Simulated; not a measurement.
**TiSiH₃+ (triplet): one geometry, many settings at a displaced geometry (v2)**

What do other methods and options give for TiSiH₃+ (triplet) at this geometry, and how long do they take?

Computed with an electronic-structure code, Gaussian basis. Level: the settings change from run to run.

21 further runs of the same task are left out: 10 that didn't finish, 11 set aside as unsound or not needed. Runs told in other sessions of the task aren't counted.

## Step 1: The geometry

The geometry is a PBE0/def2-TZVP stationary point (not a proven minimum) with its atoms shifted at random (size 0.100 Å).

5 atoms, charge 1, spin multiplicity 3.

Atoms are counted from 1 here; the program's logs count them from 0.

Bond lengths: Ti1–Si2 2.448 Å, Si2–H3 1.541 Å, Si2–H4 1.518 Å, Si2–H5 1.538 Å. Angles: Ti1–Si2–H3 110.1°, Ti1–Si2–H4 114.1°, Ti1–Si2–H5 109.5°, H3–Si2–H4 104.4°, H3–Si2–H5 104.4°, H4–Si2–H5 113.8°.

## Step 2: MRCISD+Q(6,5)/STO-3G

Input file in.yaml:

```yaml
crystal:
  periodic: [false, false, false]
  atoms:
    - {symbol: Ti, position_ang: [-0.984904, 0.018880, 0.025260]}
    - {symbol: Si, position_ang: [1.461820, -0.020883, -0.034709]}
    - {symbol: H, position_ang: [1.966534, -1.477219, -0.048555]}
    - {symbol: H, position_ang: [2.122183, 0.596076, 1.185140]}
    - {symbol: H, position_ang: [1.951762, 0.566445, -1.369028]}
basis:
  gaussian: {orbitals: STO-3G}
total_charge: 1
magnetization: {spin_polarized: false, initial_magnetization: 2}
correlation: {method: fic_mrcisd_q, electrons: outside_noble_gas, active_space: {window: {electrons: 6, orbitals: 5}, states: [{multiplicity: 3, weights: [1, 1]}], root: 1}}
accuracy: high
```

Run with:

```
dft run in.yaml --threads 1 --pin off --events-out ev --progress --plain --max-ram 2393MiB
```

The program printed (excerpt; [...] marks lines left out):

```text
Functional definition: HF
  name "HF"
  cite "Fock, Z. Phys. 61, 126 (1930) doi:10.1007/BF01340294"
  parent pbe
[...]
601 factors; integrals over basis functions are off by at most 3.6e-9 eV
[...]
mean field -30662.25651281 eV, -1126.8171432220 hartree, gradient 2.3e-8 eV, S^2 2.000000; 13 other end points of the search recorded, 0 dependent functions left out
reference -30662.25651281 eV, -1126.8171432220 hartree; 20, 18 occupied and 10, 12 virtual orbitals, 601 factors
state -30662.26121926 eV, -1126.8173161807 hartree
state -30662.26017992 eV, -1126.8172779858 hartree
contracted CI cycle   1: correlation 0.00000000 eV, 0.0000000000 hartree, residual 8.63e0 eV
contracted CI cycle   2: correlation -2.17478757 eV, -0.0799219692 hartree, residual 1.91e0 eV
contracted CI cycle   3: correlation -2.29148999 eV, -0.0842107037 hartree, residual 6.23e-1 eV
contracted CI cycle   4: correlation -2.30527356 eV, -0.0847172408 hartree, residual 2.93e-1 eV
contracted CI cycle   5: correlation -2.30868248 eV, -0.0848425161 hartree, residual 1.34e-1 eV
contracted CI cycle   6: correlation -2.30936284 eV, -0.0848675189 hartree, residual 7.66e-2 eV
contracted CI cycle   7: correlation -2.30960418 eV, -0.0848763881 hartree, residual 3.82e-2 eV
contracted CI cycle   8: correlation -2.30965584 eV, -0.0848782866 hartree, residual 1.88e-2 eV
contracted CI cycle   9: correlation -2.30966853 eV, -0.0848787529 hartree, residual 8.45e-3 eV
[...]
contracted CI cycle   4: correlation -2.30522326 eV, -0.0847153923 hartree, residual 2.92e-1 eV
contracted CI cycle   5: correlation -2.30863117 eV, -0.0848406308 hartree, residual 1.33e-1 eV
contracted CI cycle   6: correlation -2.30931101 eV, -0.0848656144 hartree, residual 7.51e-2 eV
contracted CI cycle   7: correlation -2.30954422 eV, -0.0848741847 hartree, residual 3.65e-2 eV
contracted CI cycle   8: correlation -2.30959268 eV, -0.0848759654 hartree, residual 1.76e-2 eV
contracted CI cycle   9: correlation -2.30960393 eV, -0.0848763789 hartree, residual 7.44e-3 eV
contracted CI cycle  10: correlation -2.30960585 eV, -0.0848764494 hartree, residual 3.30e-3 eV
contracted CI cycle  11: correlation -2.30960622 eV, -0.0848764630 hartree, residual 1.40e-3 eV
contracted CI cycle  12: correlation -2.30960629 eV, -0.0848764655 hartree, residual 6.21e-4 eV
contracted CI cycle  13: correlation -2.30960630 eV, -0.0848764660 hartree, residual 3.16e-4 eV
contracted CI cycle  14: correlation -2.30960630 eV, -0.0848764662 hartree, residual 1.47e-4 eV
contracted CI cycle  15: correlation -2.30960630 eV, -0.0848764662 hartree, residual 7.03e-5 eV
contracted CI cycle  16: correlation -2.30960631 eV, -0.0848764662 hartree, residual 4.04e-5 eV
contracted CI cycle  17: correlation -2.30960631 eV, -0.0848764662 hartree, residual 2.70e-5 eV
contracted CI cycle  18: correlation -2.30960631 eV, -0.0848764662 hartree, residual 1.85e-5 eV
state -30662.26017992 eV, -1126.8172779858 hartree; corrected -30664.76470767 eV, -1126.9093176830 hartree
WARN: 1 active orbitals are nearly empty or full. The corrections depend on them more than the energy does, and are more stable in an active space without them
Total energy: -30664.76470767 eV, -1126.9093176830 hartree
```

Wall time 4.2 s (1 thread of Intel Xeon 6975P-C, shared host).

From the report: 100 determinants; active occupations (of the averaged states) 2.00, 2.00, 1.00, 0.50, 0.50. The report marks this result as in doubt.

## Step 3: CCSD on ROHF/def2-SVP

Changes to in.yaml since step 2:

```diff
@@ -9,6 +9,6 @@
 basis:
-  gaussian: {orbitals: STO-3G}
+  gaussian: {orbitals: def2-SVP}
 total_charge: 1
 magnetization: {spin_polarized: false, initial_magnetization: 2}
-correlation: {method: fic_mrcisd_q, electrons: outside_noble_gas, active_space: {window: {electrons: 6, orbitals: 5}, states: [{multiplicity: 3, weights: [1, 1]}], root: 1}}
-accuracy: high
+correlation: {method: ccsd, electrons: outside_noble_gas}
+scf: {lower_state_search: off}
```

The command is unchanged.

The program printed (excerpt; [...] marks lines left out):

```text
Functional definition: HF
  name "HF"
  cite "Fock, Z. Phys. 61, 126 (1930) doi:10.1007/BF01340294"
  parent pbe
[...]
674 factors; integrals over basis functions are off by at most 9.1e-4 eV
[...]
mean field -30983.54355903 eV, -1138.6242243942 hartree, gradient 1.3e-6 eV, S^2 2.000000; 0 other end points of the search recorded, 0 dependent functions left out
14 core orbitals not correlated: weight in the atoms' cores, before any rotation towards them, 0.999 or more for the frozen orbitals, at most 0.000 for the correlated occupied ones
reference -30983.54355903 eV, -1138.6242243942 hartree; 6, 4 occupied and 44, 46 virtual orbitals, 674 factors
second order -3.58448150 eV of doubles, -0.00499559 eV of singles
cycle   1  -4.21245568 eV  change   -6.2e-1 eV  update   7.0e-2
[...]
cycle  30  -4.51003461 eV  change    1.5e-6 eV  update   1.2e-5
Total energy: -30988.05359364 eV, -1138.7899651092 hartree
Checks for a lower state left out: stability, starts, cluster_reference, orbital_swaps, neighbouring_geometries, increment
```

It took 2.8 s on 1 thread of Intel Xeon 6975P-C, shared host.

From the report: correlation -4.5100 eV; T1 0.026; largest double amplitude 0.06.

## Step 4: CCSD on ROHF/def2-SVP

Changes to in.yaml since step 3:

```diff
@@ -13,2 +13,3 @@
 correlation: {method: ccsd, electrons: outside_noble_gas}
-scf: {lower_state_search: off}
+scf: {omitted_lower_state_checks: [cluster_reference]}
+output: {forces: true}
```

Launched as before.

The program printed (excerpt; [...] marks lines left out):

```text
Functional definition: HF
  name "HF"
  cite "Fock, Z. Phys. 61, 126 (1930) doi:10.1007/BF01340294"
  parent pbe
[...]
674 factors; integrals over basis functions are off by at most 9.1e-4 eV
[...]
mean field -30983.54355903 eV, -1138.6242243942 hartree, gradient 1.3e-6 eV, S^2 2.000000; 17 other end points of the search recorded, 0 dependent functions left out
14 core orbitals not correlated: weight in the atoms' cores, before any rotation towards them, 0.999 or more for the frozen orbitals, at most 0.000 for the correlated occupied ones
reference -30983.54355903 eV, -1138.6242243942 hartree; 6, 4 occupied and 44, 46 virtual orbitals, 674 factors
second order -3.58448150 eV of doubles, -0.00499559 eV of singles
cycle   1  -4.21245568 eV  change   -6.2e-1 eV  update   7.0e-2
[...]
cycle  54  -4.51004654 eV  change   -1.8e-9 eV  update   9.9e-9
[...]
Total energy: -30988.05360557 eV, -1138.7899655475 hartree
Atom 0 at    -0.984904     0.018880     0.025260 Å, force    -2.097791     0.018027     0.062578 eV/Å
Atom 1 at     1.461820    -0.020883    -0.034709 Å, force     3.053145    -0.586170    -0.315089 eV/Å
Atom 2 at     1.966534    -1.477219    -0.048555 Å, force    -0.438810     0.673054     0.001099 eV/Å
Atom 3 at     2.122183     0.596076     1.185140 Å, force    -0.269556     0.000478    -0.525791 eV/Å
Atom 4 at     1.951762     0.566445    -1.369028 Å, force    -0.246988    -0.105390     0.777203 eV/Å
Dipole moment:    -1.697278     0.059394     0.045714 e Å
Checks for a lower state left out: cluster_reference
```

Run time: 23 s. Hardware: 1 thread of Intel Xeon 6975P-C, shared host; peak memory 0.27 GiB.

From the report: correlation -4.5100 eV; T1 0.026; largest double amplitude 0.06.

## Step 5: BCCD on UHF/STO-3G

Input file in.yaml:

```yaml
crystal:
  periodic: [false, false, false]
  atoms:
    - {symbol: Ti, position_ang: [-0.984904, 0.018880, 0.025260]}
    - {symbol: Si, position_ang: [1.461820, -0.020883, -0.034709]}
    - {symbol: H, position_ang: [1.966534, -1.477219, -0.048555]}
    - {symbol: H, position_ang: [2.122183, 0.596076, 1.185140]}
    - {symbol: H, position_ang: [1.951762, 0.566445, -1.369028]}
basis:
  gaussian: {orbitals: STO-3G}
total_charge: 1
magnetization: {spin_polarized: true, initial_magnetization: 2}
hamiltonian: {pseudopotentials: {relativity: none}}
correlation: {method: bccd, electrons: valence}
accuracy: high
```

The command is unchanged.

The program printed (excerpt; [...] marks lines left out):

```text
Functional definition: HF
  name "HF"
  cite "Fock, Z. Phys. 61, 126 (1930) doi:10.1007/BF01340294"
  parent pbe
[...]
601 factors; integrals over basis functions are off by at most 3.6e-9 eV
[...]
mean field -30662.28919421 eV, -1126.8183442412 hartree, gradient 2.4e-8 eV, S^2 2.002705; 23 other end points of the search recorded, 0 dependent functions left out
determinant -30662.28919421 eV, -1126.8183442412 hartree, with singles and doubles -30666.09308916 eV, -1126.9581348021 hartree
determinant -30662.28815845 eV, -1126.8183061778 hartree, with singles and doubles -30666.09207824 eV, -1126.9580976515 hartree
determinant -30661.93871437 eV, -1126.8054643444 hartree, with singles and doubles -30665.83770030 eV, -1126.9487494347 hartree
determinant -30661.93183914 eV, -1126.8052116846 hartree, with singles and doubles -30665.82733875 eV, -1126.9483686547 hartree
[...]
determinant -30662.28919421 eV, -1126.8183442412 hartree, with singles and doubles -30666.09481627 eV, -1126.9581982723 hartree
determinant -30662.28815845 eV, -1126.8183061778 hartree, with singles and doubles -30666.09378355 eV, -1126.9581603207 hartree
determinant -30661.93871437 eV, -1126.8054643444 hartree, with singles and doubles -30665.84585901 eV, -1126.9490492618 hartree
determinant -30661.93183914 eV, -1126.8052116846 hartree, with singles and doubles -30665.83547626 eV, -1126.9486677028 hartree
10 core orbitals not correlated: weight in the atoms' cores, before any rotation towards them, 0.999 or more for the frozen orbitals, at most 0.000 for the correlated occupied ones
reference -30662.28919421 eV, -1126.8183442412 hartree; 10, 8 occupied and 10, 12 virtual orbitals, 601 factors
second order -2.83651935 eV of doubles, -0.00000000 eV of singles
cycle   1  -3.80722380 eV  change   -1.6e-3 eV  update   8.4e-3
[...]
cycle  96  -3.80193198 eV  change  -5.8e-11 eV  update   2.1e-9
Total energy: -30666.09112620 eV, -1126.9580626645 hartree
```

It took 13 s on 1 thread of Intel Xeon 6975P-C, shared host.

From the report: ⟨S²⟩ of the determinant 2.003 (pure triplet: 2.00); correlation -3.8019 eV; largest double amplitude 0.07.

## Step 6: BCCD(T) on UHF/def2-mTZVP

Changes to in.yaml since step 5:

```diff
@@ -9,7 +9,6 @@
 basis:
-  gaussian: {orbitals: STO-3G}
+  gaussian: {orbitals: def2-mTZVP}
 total_charge: 1
 magnetization: {spin_polarized: true, initial_magnetization: 2}
-hamiltonian: {pseudopotentials: {relativity: none}}
-correlation: {method: bccd, electrons: valence}
-accuracy: high
+correlation: {method: bccd_t, electrons: outside_noble_gas}
+output: {forces: true}
```

The command is unchanged.

The program printed (excerpt; [...] marks lines left out):

```text
Functional definition: HF
  name "HF"
  cite "Fock, Z. Phys. 61, 126 (1930) doi:10.1007/BF01340294"
  parent pbe
[...]
631 factors; integrals over basis functions are off by at most 6.7e-4 eV
[...]
mean field -30988.87804260 eV, -1138.8202630496 hartree, gradient 2.3e-8 eV, S^2 2.008718; 20 other end points of the search recorded, 0 dependent functions left out
determinant -30988.87804260 eV, -1138.8202630496 hartree, with singles and doubles -30992.54430074 eV, -1138.9549955513 hartree
determinant -30988.83840691 eV, -1138.8188064650 hartree, with singles and doubles -30992.49990892 eV, -1138.9533641817 hartree
determinant -30988.81117697 eV, -1138.8178057831 hartree, with singles and doubles -30992.49107117 eV, -1138.9530394006 hartree
determinant -30988.81097703 eV, -1138.8177984355 hartree, with singles and doubles -30992.49005903 eV, -1138.9530022050 hartree
[...]
reference -30988.87804260 eV, -1138.8202630496 hartree; 6, 4 occupied and 44, 46 virtual orbitals, 631 factors
second order -2.85674264 eV of doubles, -0.00000000 eV of singles
cycle   1  -3.69012527 eV  change    6.8e-3 eV  update   7.2e-3
[...]
cycle 124  -3.68637803 eV  change   2.0e-10 eV  update   1.0e-8
perturbative correction -0.13403099 eV, -0.0049255479 hartree
[...]
Total energy: -30992.69845161 eV, -1138.9606604913 hartree
Atom 0 at    -0.984904     0.018880     0.025260 Å, force    -1.952951     0.014916     0.055795 eV/Å
Atom 1 at     1.461820    -0.020883    -0.034709 Å, force     2.828971    -0.555313    -0.291556 eV/Å
Atom 2 at     1.966534    -1.477219    -0.048555 Å, force    -0.413023     0.540223     0.002160 eV/Å
Atom 3 at     2.122183     0.596076     1.185140 Å, force    -0.234374     0.051171    -0.418186 eV/Å
Atom 4 at     1.951762     0.566445    -1.369028 Å, force    -0.228623    -0.050997     0.651787 eV/Å
Dipole moment:    -1.605535     0.056793     0.043538 e Å
```

Wall time 1.8 min (1 thread of Intel Xeon 6975P-C, shared host); peak memory 0.39 GiB.

From the report: ⟨S²⟩ of the determinant 2.009 (pure triplet: 2.00); correlation -3.8204 eV; largest double amplitude 0.08.

## Step 7: The runs in one table

 † marks a result that the program doubts.

| level | correlated | functions | energy (eV) | time |
| --- | --- | --- | --- | --- |
| MRCISD+Q(6,5)/STO-3G (excited root 1 of an average) † | outside noble gas | 30 | -30664.7647 | 4.2 s |
| CCSD on ROHF/def2-SVP | outside noble gas | 64 | -30988.0536 | 2.8 s |
| CCSD on ROHF/def2-SVP | outside noble gas | 64 | -30988.0536 | 23 s |
| BCCD on UHF/STO-3G | valence | 30 | -30666.0911 | 13 s |
| BCCD(T) on UHF/def2-mTZVP | outside noble gas | 64 | -30992.6985 | 1.8 min |

## Step 8: What came out

| quantity | value |
| --- | --- |
| runs | 5 |
| quickest | CCSD on ROHF/def2-SVP, 2.8 s |
| slowest | BCCD(T) on UHF/def2-mTZVP, 1.8 min |

**Reading.** Total energies in different bases, with other cores or another treatment of relativity can't be set against each other. BCCD(T) on UHF/def2-mTZVP took 40 times as long as CCSD on ROHF/def2-SVP; the jobs differ in more than the method.
